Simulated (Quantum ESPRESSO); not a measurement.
# CuPd (P1) in Quantum ESPRESSO: reference runs

Reference runs on CuPd: the cell as given.

All numbers are computed with Quantum ESPRESSO 7.5; they aren't measurements. Logs are shortened: lines on timing, memory, paths and dates and some standing lists are left out, and cuts for length are marked.

## Step 1: The structure

The typed cell holds 4 atoms: a = 2.830 Å, b = 4.496 Å, c = 4.718 Å, α = 110.60°, β = 91.61°, γ = 89.12°.

The cell comes from a database or a generator and needn't be the stable form of this composition.

## Step 2: Single point, PBE

Input file pw.in:

```
&CONTROL
  calculation = 'scf'
  prefix = 'pwscf'
  outdir = './tmp'
  pseudo_dir = './pseudo'
  tprnfor = .true.
  tstress = .true.
  disk_io = 'low'
/
&SYSTEM
  ibrav = 0
  nat = 4
  ntyp = 2
  ecutwfc = 60
  ecutrho = 440
  nbnd = 39
  occupations = 'smearing'
  smearing = 'fd'
  degauss = 0.00367493
/
&ELECTRONS
  conv_thr = 8d-10
  electron_maxstep = 120
  mixing_beta = 0.5
/
ATOMIC_SPECIES
Cu    63.5460 Cu.paw.z_11.ld1.psl.v1.0.0-low.upf
Pd   106.4200 Pd_ONCV_PBE-1.0.oncvpsp.upf
CELL_PARAMETERS angstrom
   1.4487493300   -2.4311997600    0.0081324100
   1.3833601100    0.7580236500    4.2100759800
  -4.1191118000   -2.3000626200   -0.0051249900
ATOMIC_POSITIONS crystal
Cu     0.4750959000    0.0120294100    0.5070323500
Cu     0.9889112800    0.0009556700    0.9846483300
Pd     0.5277748700    0.5050580200    0.0114822400
Pd     0.0082179500    0.4819569000    0.4968370800
K_POINTS automatic
9 6 6 0 0 0
```

Input file pp_density.in:

```
&INPUTPP
  prefix = 'pwscf'
  outdir = './tmp'
  filplot = 'density.dat'
  plot_num = 0
/
&PLOT
  nfile = 1
  filepp(1) = 'density.dat'
  iflag = 3
  output_format = 6
  fileout = 'density.cube'
/
```

Input file pp_potential.in:

```
&INPUTPP
  prefix = 'pwscf'
  outdir = './tmp'
  filplot = 'potential.dat'
  plot_num = 11
/
&PLOT
  nfile = 1
  filepp(1) = 'potential.dat'
  iflag = 3
  output_format = 6
  fileout = 'potential.cube'
/
```

Potentials or basis: SSSP 1.3 efficiency PBE.

The run is started by

```sh
$ OMP_NUM_THREADS=1 pw.x -in pw.in > pw.out
$ OMP_NUM_THREADS=1 pp.x -in pp_density.in > pp_density.out
$ OMP_NUM_THREADS=1 pp.x -in pp_potential.in > pp_potential.out
```

pw.out:

```text
This program is part of the open-source Quantum ESPRESSO suite
     for quantum simulation of materials; please cite
         "P. Giannozzi et al., J. Phys.:Condens. Matter 21 395502 (2009);
         "P. Giannozzi et al., J. Phys.:Condens. Matter 29 465901 (2017);
         "P. Giannozzi et al., J. Chem. Phys. 152 154105 (2020);
     in publications or presentations arising from this work. More details at

     file Cu.paw.z_11.ld1.psl.v1.0.0-low.upf: wavefunction(s)  4S 3D renormalized

     G-vector sticks info
     --------------------
     sticks:   dense  smooth     PW     G-vecs:    dense   smooth      PW
     Sum        1591     865    269                59077    23775    4037

     Using Slab Decomposition

     bravais-lattice index     =            0
     lattice parameter (alat)  =       5.3482  a.u.
     unit-cell volume          =     379.0326 (a.u.)^3
     number of atoms/cell      =            4
     number of atomic types    =            2
     number of electrons       =        58.00
     number of Kohn-Sham states=           39
     kinetic-energy cutoff     =      60.0000  Ry
     charge density cutoff     =     440.0000  Ry
     scf convergence threshold =      8.0E-10
     mixing beta               =       0.5000
     number of iterations used =            8  plain     mixing
     Exchange-correlation= PBE
                           (   1   4   3   4   0   0   0)

     celldm(1)=   5.348183  celldm(2)=   0.000000  celldm(3)=   0.000000
     celldm(4)=   0.000000  celldm(5)=   0.000000  celldm(6)=   0.000000

     crystal axes: (cart. coord. in units of alat)
               a(1) = (   0.511901  -0.859040   0.002874 )
               a(2) = (   0.488796   0.267840   1.487588 )
               a(3) = (  -1.455446  -0.812704  -0.001811 )

     reciprocal axes: (cart. coord. in units 2 pi/alat)
               b(1) = (  0.487734 -0.873461 -0.002995 )
               b(2) = ( -0.001570  0.001314  0.672509 )
               b(3) = ( -0.516059 -0.306767  0.224802 )

     PseudoPot. # 1 for Cu read from file:
     Cu.paw.z_11.ld1.psl.v1.0.0-low.upf
     Pseudo is Projector augmented-wave + core cor, Zval = 11.0
     Generated using &quot;atomic&quot; code by A. Dal Corso  v.6.3MaX
     Shape of augmentation charge: PSQ
     Using radial grid of 1199 points,  6 beta functions with:
                l(1) =   0
                l(2) =   0
                l(3) =   1
                l(4) =   1
                l(5) =   2
                l(6) =   2
     Q(r) pseudized with 0 coefficients

     PseudoPot. # 2 for Pd read from file:
     Pd_ONCV_PBE-1.0.oncvpsp.upf
     Pseudo is Norm-conserving, Zval = 18.0
     Generated using ONCVPSP code by D. R. Hamann
     Using radial grid of 1410 points,  6 beta functions with:
                l(1) =   0
                l(2) =   0
                l(3) =   1
                l(4) =   1
                l(5) =   2
                l(6) =   2

     atomic species   valence    mass     pseudopotential
     Cu               11.00    63.54600     Cu( 1.00)
     Pd               18.00   106.42000     Pd( 1.00)

     No symmetry found

   Cartesian axes

     site n.     atom                  positions (alat units)
         1        Cu     tau(   1) = (  -0.4888764  -0.8169714   0.0183418  )
         2        Cu     tau(   2) = (  -0.9264111  -1.6494855   0.0024802  )
         3        Pd     tau(   3) = (   0.5003271  -0.3274365   0.7528138  )
         4        Pd     tau(   4) = (  -0.4833342  -0.2817536   0.7160770  )

     number of k points=   164  Fermi-Dirac smearing, width (Ry)=  0.0037

     Number of k-points >= 100: set verbosity='high' to print them.

     Dense  grid:    59077 G-vectors     FFT dimensions: (  36,  60,  60)

     Smooth grid:    23775 G-vectors     FFT dimensions: (  27,  45,  45)

     Initial potential from superposition of free atoms

     starting charge      57.9988, renormalised to      58.0000
     Starting wfcs are   38 randomized atomic wfcs +    1 random wfcs

     Self-consistent Calculation

     iteration #  1     ecut=    60.00 Ry     beta= 0.50
     Davidson diagonalization with overlap
     ethr =  1.00E-02,  avg # of iterations =  3.1

     total energy              =    -931.36298157 Ry
     estimated scf accuracy    <       2.00541075 Ry

     iteration #  2     ecut=    60.00 Ry     beta= 0.50
     Davidson diagonalization with overlap
     ethr =  3.46E-03,  avg # of iterations =  2.1

     total energy              =    -931.84602166 Ry
     estimated scf accuracy    <       9.02840940 Ry

     iteration #  3     ecut=    60.00 Ry     beta= 0.50
     Davidson diagonalization with overlap
     ethr =  3.46E-03,  avg # of iterations =  2.0

     total energy              =    -932.64828548 Ry
     estimated scf accuracy    <       0.45866309 Ry

     iteration #  4     ecut=    60.00 Ry     beta= 0.50
     Davidson diagonalization with overlap
     ethr =  7.91E-04,  avg # of iterations =  1.0

     total energy              =    -932.60147954 Ry
     estimated scf accuracy    <       0.20842620 Ry

     iteration #  5     ecut=    60.00 Ry     beta= 0.50
     Davidson diagonalization with overlap
     ethr =  3.59E-04,  avg # of iterations =  1.3

     total energy              =    -932.62429980 Ry
     estimated scf accuracy    <       0.00148634 Ry

     iteration #  6     ecut=    60.00 Ry     beta= 0.50
     Davidson diagonalization with overlap
     ethr =  2.56E-06,  avg # of iterations =  6.1

     total energy              =    -932.62435827 Ry
     estimated scf accuracy    <       0.00127346 Ry

     iteration #  7     ecut=    60.00 Ry     beta= 0.50
     Davidson diagonalization with overlap
     ethr =  2.20E-06,  avg # of iterations =  1.1

     total energy              =    -932.62435907 Ry
     estimated scf accuracy    <       0.00067741 Ry

     iteration #  8     ecut=    60.00 Ry     beta= 0.50
     Davidson diagonalization with overlap
     ethr =  1.17E-06,  avg # of iterations =  1.9

     total energy              =    -932.62442100 Ry
     estimated scf accuracy    <       0.00023355 Ry

     iteration #  9     ecut=    60.00 Ry     beta= 0.50
     Davidson diagonalization with overlap
     ethr =  4.03E-07,  avg # of iterations =  1.0

     total energy              =    -932.62444825 Ry
     estimated scf accuracy    <       0.00001479 Ry

     iteration # 10     ecut=    60.00 Ry     beta= 0.50
     Davidson diagonalization with overlap
     ethr =  2.55E-08,  avg # of iterations =  1.9

     total energy              =    -932.62445051 Ry
     estimated scf accuracy    <       0.00000063 Ry

     iteration # 11     ecut=    60.00 Ry     beta= 0.50
     Davidson diagonalization with overlap
     ethr =  1.08E-09,  avg # of iterations =  2.4

     total energy              =    -932.62445062 Ry
     estimated scf accuracy    <       0.00000001 Ry

     iteration # 12     ecut=    60.00 Ry     beta= 0.50
     Davidson diagonalization with overlap
     ethr =  2.55E-11,  avg # of iterations =  3.8

     total energy              =    -932.62445062 Ry
     estimated scf accuracy    <       0.00000001 Ry

     iteration # 13     ecut=    60.00 Ry     beta= 0.50
     Davidson diagonalization with overlap
     ethr =  2.37E-11,  avg # of iterations =  1.7

     total energy              =    -932.62445062 Ry
     estimated scf accuracy    <          1.0E-09 Ry

     iteration # 14     ecut=    60.00 Ry     beta= 0.50
     Davidson diagonalization with overlap
     ethr =  1.76E-12,  avg # of iterations =  1.0

     End of self-consistent calculation

     Number of k-points >= 100: set verbosity='high' to print the bands.

     the Fermi energy is    15.5066 ev

!    total energy              =    -932.62445062 Ry
     estimated scf accuracy    <          1.9E-11 Ry
     smearing contrib. (-TS)   =      -0.00092824 Ry
     internal energy E=F+TS    =    -932.62352238 Ry

     The total energy is F=E-TS. E is the sum of the following terms:
     one-electron contribution =    -242.70260697 Ry
     hartree contribution      =     174.04275240 Ry
     xc contribution           =    -138.90642402 Ry
     ewald contribution        =    -545.39292083 Ry
     one-center paw contrib.   =    -179.66432297 Ry

     convergence has been achieved in  14 iterations

     Forces acting on atoms (cartesian axes, Ry/au):

     atom    1 type  1   force =     0.00061724   -0.01021172   -0.02964917
     atom    2 type  1   force =     0.00043356   -0.00917594   -0.00889808
     atom    3 type  2   force =     0.00323840    0.01897417    0.00882512
     atom    4 type  2   force =    -0.00428920    0.00041349    0.02972214

     Total force =     0.049977     Total SCF correction =     0.000007

     Computing stress (Cartesian axis) and pressure

          total   stress  (Ry/bohr**3)                   (kbar)     P=      -12.09
  -0.00024715   0.00021362  -0.00007108          -36.36       31.42      -10.46
   0.00021362  -0.00013493   0.00010472           31.42      -19.85       15.40
  -0.00007108   0.00010472   0.00013551          -10.46       15.40       19.93

=------------------------------------------------------------------------------=
   JOB DONE.
=------------------------------------------------------------------------------=
```

Run time: 7.3 min. Hardware: 1 thread of Intel Xeon Platinum 8259CL at 2.50GHz (Skylake/Cascade Lake), shared host; peak memory 0.53 GiB.

What came out:

- Free energy: -12689.0021 eV
- Pressure: -1.2 GPa
- Largest force: 0.806 eV/Å
- Band gap on the k mesh: none (metal or under the smearing width)

Forces in eV/Å, atoms in the order of the input:
```
Cu   0.016 -0.263 -0.762
Cu   0.011 -0.236 -0.229
Pd   0.083  0.488  0.227
Pd  -0.110  0.011  0.764
```
